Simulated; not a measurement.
# TaRu: scans of the energy surface

Aim: for TaRu, disturb the structure and relax it again and break the symmetry and see whether a relaxation comes back.

Program: an electronic-structure code. Level of theory: DFT PBE, scalar-relativistic, plane waves, PAW. These are calculated values, not measurements.

2 further runs of the same task are left out: 2 set aside as unsound or not needed.

### 1 Starting point

It takes space group P4/mmm (No. 123, tetragonal). The conventional cell has a = 3.055 Å, b = 3.055 Å, c = 3.428 Å, α = 90.00°, β = 90.00°, γ = 90.00°. Ta (site symmetry 4/mmm) is surrounded by 8 Ru at 2.76 Å and 4 Ta at 3.06 Å. Ru (site symmetry 4/mmm) is surrounded by 8 Ta at 2.76 Å and 4 Ru at 3.06 Å.

Structure file:

```
CELL_PARAMETERS angstrom
-4.32000 0.00000 -3.42787
4.32000 0.00000 -3.42787
0.00000 -4.32099 3.42787
ATOMIC_POSITIONS crystal
Ta 0.00000 0.00000 0.50000
Ta 0.00000 0.50000 0.00000
Ta 0.50000 0.00000 0.00000
Ta 0.50000 0.50000 0.50000
Ru 0.50000 0.50000 0.00000
Ru 0.50000 0.00000 0.50000
Ru 0.00000 0.50000 0.50000
Ru 0.00000 0.00000 0.00000
```

It goes back to an entry of the Materials Project, which need not be the stable form.

It is built from the cell relaxed beforehand with the same method (16.00 Å³/atom).

### 2 Zero of the scan

Input file input.yaml:

```yaml
crystal:
  lattice:
    - [-4.3200031012, 0.0, -3.4278656181]
    - [4.3200031012, 0.0, -3.4278656181]
    - [0.0, -4.320987836, 3.4278656181]
  atoms:
    - { symbol: Ta, position: [0.0, 0.0, 0.5] }
    - { symbol: Ta, position: [0.0, 0.5, 0.0] }
    - { symbol: Ta, position: [0.5, 0.0, 0.0] }
    - { symbol: Ta, position: [0.5, 0.5, 0.5] }
    - { symbol: Ru, position: [0.5, 0.5, 0.0] }
    - { symbol: Ru, position: [0.5, 0.0, 0.5] }
    - { symbol: Ru, position: [0.0, 0.5, 0.5] }
    - { symbol: Ru, position: [0.0, 0.0, 0.0] }
basis:
  ecutwfc: 420
kpoints:
  mp_grid: { grid: [8, 8, 8] }
hamiltonian:
  xc: pbe
scf:
  occupations: { method: gaussian, width: 0.15 }
output:
  forces: true
  stress: true
  eigenvalues: true
  write_density: true
  write_potential: true
  elf: true
  volumetric_format: npy
```

Command:

```console
> dft run input.yaml --threads 2 --pin off --max-ram 5120MiB --backend cpu --events-out ev --progress --plain --runs-dir out
```

Log:

```text
Warning: RAYON_NUM_THREADS=2 ignored (pool sized by the plan → 2); use --threads N
Engine: dft, x86_64-unknown-linux-gnu
Pseudopotentials: kind: paw
Pseudopotential: Ta, paw, valence charge 13, recommended cutoff 420 eV (normal), Ta.paw
Pseudopotential: Ru, paw, valence charge 16, recommended cutoff 420 eV (normal), Ru.paw
Functional definition: PBE
  parameter kappa = 0.804
  parameter beta = 0.06672455060314922
  exchange = pbe_x(kappa = kappa, mu = beta*pi^2/3)
  correlation = pbe_c(beta = beta)
Crystal: 8 atoms, lattice volume = 127.974 Å³
Basis set: ecut = 420 eV, 2531 PW (Γ), exchange–correlation on 80×80×80 points (8 copies of the dense FFT grid, shifted against one another)
Bands: 70, of which v1, the nominal top of the filled ones, is band 58 counted from 1 (57 counted from 0)
Symmetry: 32 space group operations
Space group: Cmmm (ITA 65), of the structure as read, at distance tolerance 5.0e-5 Å
k-points: 95 of 512
Non-local potential: Ta, projectors of the file, l = 0: 3, l = 1: 2, l = 2: 2, l = 3: 1
Non-local potential: Ru, projectors of the file, l = 0: 3, l = 1: 2, l = 2: 2, l = 3: 1
PAW form: soft (Blöchl's): semilocal exchange-correlation on the pseudo side does not see the compensation charge
PAW one-centre angular grid: Ta, 590 points (default); XC on 64 Gauss nodes
PAW one-centre angular grid: Ru, 590 points (default); XC on 64 Gauss nodes
Initial density: superposition of atomic densities (neutral atoms: chi_scale 0, normalization atom), corrected by the library's trained network
Initial wavefunctions: pseudopotential atomic-orbital guess
Functional: x = pbe(κ = 0.804, μ = 0.2195149727645171), c = pbe(β = 0.06672455060314922)
SCF iter   1: F=—  HF=-63246.265012 eV  |F-HF|=—  |Δ(HF+E_count)|=         —  Δρ=3.81e-3  dr2=2.20e-2  ethr=1.77e-3  ⟨swp⟩=4.8  Hψ=21111  notcnv=0
preconditioner: auto → Kerker (q_TF=auto, 2.684 Å⁻¹)  [metal: Δε(μ)=0.006 eV  Ē_g=4.582 eV  σ=0.150 eV  W_gap=0.02  n_scr=42 (ndim 8)  ℏωp=23.7 eV  f_vac=0.000  D(μ)=8.42/eV (n_scr^D=86)]
SCF iter   2: F=—  HF=-63246.265737 eV  |F-HF|=—  |Δ(HF+E_count)|=   7.25e-4  Δρ=2.16e-3  dr2=7.15e-3  ethr=1.90e-5  ⟨swp⟩=2.1  Hψ=10597  notcnv=0
SCF iter   3: F=—  HF=-63246.264919 eV  |F-HF|=—  |Δ(HF+E_count)|=   8.19e-4  Δρ=2.18e-4  dr2=5.23e-5  ethr=6.17e-6  ⟨swp⟩=2.0  Hψ=8203  notcnv=0
SCF iter   4: F=—  HF=-63246.264891 eV  |F-HF|=—  |Δ(HF+E_count)|=   2.72e-5  Δρ=6.25e-5  dr2=5.61e-6  ethr=4.51e-8  ⟨swp⟩=2.0  Hψ=11984  notcnv=0
SCF iter   5: F=—  HF=-63246.264891 eV  |F-HF|=—  |Δ(HF+E_count)|=   2.41e-7  Δρ=1.84e-5  dr2=5.44e-7  ethr=4.83e-9  ⟨swp⟩=2.0  Hψ=8458  notcnv=0
SCF iter   6: F=-63246.264891 eV  HF=-63246.264891 eV  |F-HF|=8.21e-9  |Δ(HF+E_count)|=   5.43e-8  Δρ=3.65e-6  dr2=1.66e-8  ethr=8.62e-11  ⟨swp⟩=11.5  Hψ=42422  notcnv=0
SCF 1 converged in 6 iterations: F = -63246.264891 eV  dr2 = 1.66e-8
SCF converged after 6 iterations
Free energy (F): -63246.264891 eV
Harris-Foulkes:  -63246.264891 eV  (|F-HF|=8.21e-9)
Internal energy: -63246.169726 eV  (E = F + TS)
E sigma→0 (E₀):  -63246.217308 eV
Entropy (-TS):   -0.095165 eV (-11.896 meV/atom)
Fermi energy:    21.103418 eV
--- Per-component energies (eV) ---
  E_band       = -718.315558
  E_kinetic    = 3518.849256
  E_local      = -7776.418837  (includes V_loc(G=0)·N_el)
  E_nonlocal   = 1428.808985
  E_hartree    = 2611.212336
  E_xc         = -1636.506880
  E_vxc        = -1773.567057  (∫ρ·V_xc dr)
  E_paw        = -47429.073047  (= ΣΔE_a)
  E_vpaw       = -1338.412141  (= ΣTr[D̂ρ^β])
  E_aug_tail   = -0.000091  (compensation charges beyond the density's cutoff)
  E_ewald      = -13963.041448
  E_smearing   = -0.095165  (= −TS)
  E_closure    = 0.000000  (closes the sum)
  Σ components = -63246.264891   (vs F -63246.264891, Δ=0.00e0)
--- Forces (eV/Å), atoms counted from 1 ---
  atom   1  Ta    -0.00000000     0.00000000    -0.00000000
  atom   2  Ta     0.00000000    -0.00000000    -0.00000000
  atom   3  Ta     0.00000000     0.00000000     0.00000000
  atom   4  Ta     0.00000000     0.00000000    -0.00000000
  atom   5  Ru    -0.00000000     0.00000000    -0.00000000
  atom   6  Ru     0.00000000     0.00000000     0.00000000
  atom   7  Ru     0.00000000     0.00000000     0.00000000
  atom   8  Ru     0.00000000    -0.00000000     0.00000000
  max |Σ_I F_I| component: 4.27e-29 eV/Å
--- Stress (GPa, compression-positive) ---
        0.165372       0.000000       0.000000
        0.000000       0.137018      -0.000000
        0.000000      -0.000000      -0.344663
  P = ⅓ Tr σ = -0.0141 GPa (-0.141 kbar)
--- Band table (eV; the first three rows and the last of 95) ---
  k-point 0: bands = ["-51.7840", "-51.7680", "-51.7680", "-51.7589", "-47.2864", "-47.2637", "-47.2637", "-47.2464", "-21.9055", "-21.9055", "-21.8885", "-21.8884", "-21.8219", "-21.8219", "-21.7845", "-21.7375", "-21.7369", "-21.7368", "-21.7111", "-21.7111", "-13.9686", "-13.9686", "-13.9407", "-13.9406", "-13.7926", "-13.7926", "-13.7138", "-13.6590", "-13.5718", "-13.5717", "-13.5391", "-13.5391", "12.5439", "15.1375", "15.1375", "15.1959", "15.3600", "15.3810", "15.4990", "15.4990", "15.6217", "16.6130", "16.6137", "17.7772", "17.7772", "17.8073", "17.8073", "18.8044", "18.8072", "19.7139", "20.2247", "20.2247", "21.4369", "21.4989", "21.6387", "21.6387", "21.7160", "21.7160", "21.7307", "21.7307", "22.1123", "22.1123", "22.3188", "22.5110", "22.5149", "22.9261", "24.1513", "25.3342", "25.3342", "25.3361"]
  k-point 1: bands = ["-51.7830", "-51.7680", "-51.7680", "-51.7597", "-47.2850", "-47.2637", "-47.2637", "-47.2481", "-21.8974", "-21.8974", "-21.8827", "-21.8810", "-21.8202", "-21.8202", "-21.7824", "-21.7427", "-21.7410", "-21.7389", "-21.7178", "-21.7178", "-13.9545", "-13.9545", "-13.9325", "-13.9272", "-13.7964", "-13.7964", "-13.7134", "-13.6628", "-13.5918", "-13.5865", "-13.5577", "-13.5577", "12.7326", "15.2690", "15.2690", "15.2792", "15.4808", "15.4995", "15.6314", "15.6314", "15.7508", "16.6829", "16.7773", "17.8026", "17.8026", "17.8303", "17.8303", "18.7037", "18.9278", "19.6567", "20.1986", "20.1986", "20.7535", "20.8197", "20.8197", "21.1939", "21.1939", "21.5491", "21.6133", "22.1704", "22.1704", "22.2827", "22.2827", "22.5579", "22.8146", "22.8565", "23.8888", "24.4424", "24.8816", "25.1127"]
  k-point 2: bands = ["-51.7800", "-51.7680", "-51.7680", "-51.7623", "-47.2811", "-47.2638", "-47.2638", "-47.2528", "-21.8748", "-21.8748", "-21.8663", "-21.8608", "-21.8161", "-21.8161", "-21.7764", "-21.7591", "-21.7536", "-21.7431", "-21.7372", "-21.7372", "-13.9136", "-13.9136", "-13.9065", "-13.8887", "-13.8056", "-13.8056", "-13.7114", "-13.6727", "-13.6463", "-13.6280", "-13.6098", "-13.6098", "13.2718", "15.4202", "15.6425", "15.6425", "15.8241", "15.8442", "16.0165", "16.0165", "16.1321", "16.8867", "17.2549", "17.8574", "17.8574", "17.8750", "17.8750", "18.4264", "19.2304", "19.4656", "19.6349", "19.6349", "19.6522", "20.2098", "20.2098", "20.4221", "20.4221", "20.4224", "21.7009", "22.1911", "22.2441", "22.2441", "22.4361", "22.4361", "22.5806", "22.9516", "22.9832", "23.3460", "23.7187", "24.2787"]
  k-point 94: bands = ["-51.7796", "-51.7703", "-51.7703", "-51.7564", "-47.2860", "-47.2684", "-47.2684", "-47.2421", "-21.8858", "-21.8858", "-21.8692", "-21.8691", "-21.8124", "-21.7854", "-21.7558", "-21.7558", "-21.7270", "-21.7268", "-21.7163", "-21.7163", "-14.0338", "-14.0338", "-13.9732", "-13.9731", "-13.8909", "-13.7998", "-13.7088", "-13.7088", "-13.5827", "-13.5825", "-13.5527", "-13.5527", "15.6153", "16.3243", "16.3906", "16.3906", "16.8474", "16.8474", "17.3019", "17.3188", "17.6567", "17.6567", "17.7616", "17.7627", "17.9342", "18.5430", "18.5430", "18.6346", "18.6363", "18.6428", "19.1547", "19.1547", "19.1878", "19.1878", "19.3705", "19.3706", "19.9492", "19.9492", "20.3403", "20.4104", "20.4104", "20.7588", "21.0777", "21.4712", "21.6543", "21.6543", "22.0036", "22.0041", "22.8295", "22.8295"]
```

Run time: 26 s. Hardware: 2 threads of Intel Xeon Platinum 8488C (Sapphire Rapids), shared host; peak memory 0.88 GiB.

Density in a lattice plane of the grid's cell (edges 5.51 and 5.52 Å, at 0.000 of the third edge), which holds Ta and Ru.

Ten even steps from '0' (0.25 e/Å³) to '9' (10.10 e/Å³):
```
974100001244342100001368
531000000233321000001245
100000000111100000000112
000000000000000000000000
000000000000000000000000
000000000000000000000000
111100000000121100000000
333200000013554210000012
344210000147986310000124
234200000379997300000243
342100001368974100001244
321000001245531000000233
100000000112100000000111
000000000000000000000000
000000000000000000000000
000000000000000000000000
121100000000111100000000
554210000012333200000013
986310000124344210000147
997300000243234200000379
```
Columns run along the first of these edges and rows up along the second, over one cell in 24 and 20 even steps from the bottom left corner. Atoms in the plane (fractional): Ta at (1.00, 0.50), Ta at (0.50, 0.00), Ru at (0.50, 0.50), Ru at (0.00, 0.00).

ELF in the same plane.

Values, 12 rows by 12 columns:
```
0.65 0.52 0.31 0.25 0.46 0.68 0.62 0.60 0.23 0.31 0.39 0.63
0.42 0.31 0.41 0.26 0.22 0.46 0.39 0.23 0.38 0.30 0.19 0.39
0.31 0.25 0.26 0.32 0.26 0.25 0.31 0.31 0.30 0.37 0.30 0.31
0.39 0.46 0.22 0.26 0.41 0.31 0.42 0.39 0.19 0.30 0.38 0.23
0.62 0.68 0.46 0.25 0.31 0.52 0.65 0.63 0.39 0.31 0.23 0.60
0.00 0.62 0.39 0.31 0.42 0.65 0.14 0.65 0.42 0.31 0.39 0.62
0.62 0.60 0.23 0.31 0.39 0.63 0.65 0.52 0.31 0.25 0.46 0.68
0.39 0.23 0.38 0.30 0.19 0.39 0.42 0.31 0.41 0.26 0.22 0.46
0.31 0.31 0.30 0.37 0.30 0.31 0.31 0.25 0.26 0.32 0.26 0.25
0.42 0.39 0.19 0.30 0.38 0.23 0.39 0.46 0.22 0.26 0.41 0.31
0.65 0.63 0.39 0.31 0.23 0.60 0.62 0.68 0.46 0.25 0.31 0.52
0.14 0.65 0.42 0.31 0.39 0.62 0.00 0.62 0.39 0.31 0.42 0.65
```
Columns run along the first of these edges and rows up along the second, over one cell in 12 and 12 even steps from the bottom left corner. Atoms in the plane (fractional): Ta at (1.00, 0.50), Ta at (0.50, 0.00), Ru at (0.50, 0.50), Ru at (0.00, 0.00).

Both are smooth fields of the valence electrons: close to the nuclei they are not physical.

The highest ELF values outside the cores: 0.48 between the atoms, 1.7 Å from Ta.

The cell is repeated 4 times, 8 atoms in all. The reference gives a free energy of -63246.2649 eV, pressure -0.01 GPa, largest force 0.000 eV/Å and gap on the mesh none (metal).

### 3 Changing settings: ecutwfc 250 eV, occupations.method methfessel_paxton, occupations.width 0.05

input.yaml, as its differences from that of step 2:

```diff
@@ -15,3 +15,3 @@
 basis:
-  ecutwfc: 420
+  ecutwfc: "250 eV"
 kpoints:
@@ -21,10 +21,6 @@
 scf:
-  occupations: { method: gaussian, width: 0.15 }
+  occupations: { method: methfessel_paxton, width: 0.05 }
 output:
   forces: true
+  eigenvalues: true
   stress: true
-  eigenvalues: true
-  write_density: true
-  write_potential: true
-  elf: true
-  volumetric_format: npy
```

Command:

```console
> dft run input.yaml --threads 2 --pin off --max-ram 5120MiB --backend cpu --events-out ev --progress --plain --runs-dir out
```

Log (excerpt; [...] marks lines left out):

```text
Warning: basis.ecutwfc = 250 eV is below the records' recommended 420 eV, and the density's cutoff is lower with it unless basis.ecutrho_ratio is high enough to keep the records' density cutoff: compare with a run at a higher cutoff
Warning: RAYON_NUM_THREADS=2 ignored (pool sized by the plan → 2); use --threads N
[...]
[... 4 set-up lines as earlier in the session ...]
[...]
  atom   2  Ta     0.00000000    -0.00000000     0.00000000
  atom   3  Ta     0.00000000     0.00000000     0.00000000
  atom   4  Ta    -0.00000000     0.00000000     0.00000000
  atom   5  Ru    -0.00000000    -0.00000000    -0.00000000
  atom   6  Ru     0.00000000     0.00000000     0.00000000
  atom   7  Ru     0.00000000     0.00000000    -0.00000000
  atom   8  Ru    -0.00000000     0.00000000    -0.00000000
[...]
--- Stress (GPa, compression-positive) ---
        0.162273       0.000000       0.000000
        0.000000       0.141675      -0.000000
        0.000000      -0.000000       1.022968
  P = ⅓ Tr σ = 0.4423 GPa (4.423 kbar)
--- Band table (eV; the first three rows and the last of 95) ---
[...]
```

It took 11 s on 2 threads of Intel Xeon Platinum 8488C (Sapphire Rapids), shared host; peak memory 0.64 GiB.

| run | ending | energy change | pressure (GPa) | gap (eV) | force (eV/Å) | cycles | time |
| --- | --- | --- | --- | --- | --- | --- | --- |
| step 2 | converged | 0 | 0.0 | 0.00 | 0.00 | 6 | 26 s |
| variant | converged | +771.1 meV/atom (σ→0) | 0.4 | 0.00 | 0.00 | 7 | 11 s |

Changing the cutoff and smearing moves the energy by +771.1 meV/atom (σ→0 values), and the pressure goes from 0.0 to 0.4 GPa. More than one kind of setting changed, and this run alone doesn't tell their shares apart. The log warns that the cutoff is under what these potentials recommend, so the shift holds truncation error. The variant is not converged in its settings.

### 4 Breaking the symmetry

All Ta atoms moved 0.04 Å in one direction. Displacements in the unstrained cell, with the mean shift removed:

| atom | ux (Å) | uy (Å) | uz (Å) |
| --- | --- | --- | --- |
| Ta1 | 0.017 | 0.007 | 0.007 |
| Ta2 | 0.017 | 0.007 | 0.007 |
| Ta3 | 0.017 | 0.007 | 0.007 |
| Ta4 | 0.017 | 0.007 | 0.007 |
| Ru5 | -0.017 | -0.007 | -0.007 |
| Ru6 | -0.017 | -0.007 | -0.007 |
| Ru7 | -0.017 | -0.007 | -0.007 |
| Ru8 | -0.017 | -0.007 | -0.007 |

### 5 The disturbed cell, one point

Input file input.yaml:

```yaml
crystal:
  lattice:
    - [-4.3200031012, 0.0, -3.4278656181]
    - [4.3200031012, 0.0, -3.4278656181]
    - [0.0, -4.320987836, 3.4278656181]
  atoms:
    - { symbol: Ta, position: [-0.0038623325, 0.0001375031, 0.4983492097] }
    - { symbol: Ta, position: [-0.0038623325, 0.5001375031, -0.0016507903] }
    - { symbol: Ta, position: [0.4961376675, 0.0001375031, -0.0016507903] }
    - { symbol: Ta, position: [0.4961376675, 0.5001375031, 0.4983492097] }
    - { symbol: Ru, position: [0.5038623325, 0.4998624969, 0.0016507903] }
    - { symbol: Ru, position: [0.5038623325, -0.0001375031, 0.5016507903] }
    - { symbol: Ru, position: [0.0038623325, 0.4998624969, 0.5016507903] }
    - { symbol: Ru, position: [0.0038623325, -0.0001375031, 0.0016507903] }
basis:
  ecutwfc: 420
kpoints:
  mp_grid: { grid: [8, 8, 8] }
hamiltonian:
  xc: pbe
scf:
  occupations: { method: gaussian, width: 0.15 }
output:
  forces: true
  stress: true
  eigenvalues: true
```

Command:

```console
> dft run input.yaml --threads 2 --pin off --max-ram 5120MiB --backend cpu --events-out ev --progress --plain --runs-dir out
```

Log (excerpt; [...] marks lines left out):

```text
Warning: RAYON_NUM_THREADS=2 ignored (pool sized by the plan → 2); use --threads N
[...]
[... 4 set-up lines as earlier in the session ...]
[...]
Crystal: 8 atoms, lattice volume = 127.974 Å³
[...]
  atom   5  Ru     0.17714787     0.07233909     0.06367914
  atom   6  Ru     0.17714787     0.07233909     0.06367914
  atom   7  Ru     0.17714787     0.07233909     0.06367914
  atom   8  Ru     0.17714787     0.07233909     0.06367914
[...]
--- Stress (GPa, compression-positive) ---
        0.292304      -0.033714       0.012757
       -0.033714       0.229989       0.005449
        0.012757       0.005449      -0.222652
  P = ⅓ Tr σ = 0.0999 GPa (0.999 kbar)
--- Band table (eV; the first three rows and the last of 260) ---
[...]
```

It took 71 s on 2 threads of Intel Xeon Platinum 8488C (Sapphire Rapids), shared host; peak memory 1.7 GiB.

[end of part 1 of 4]
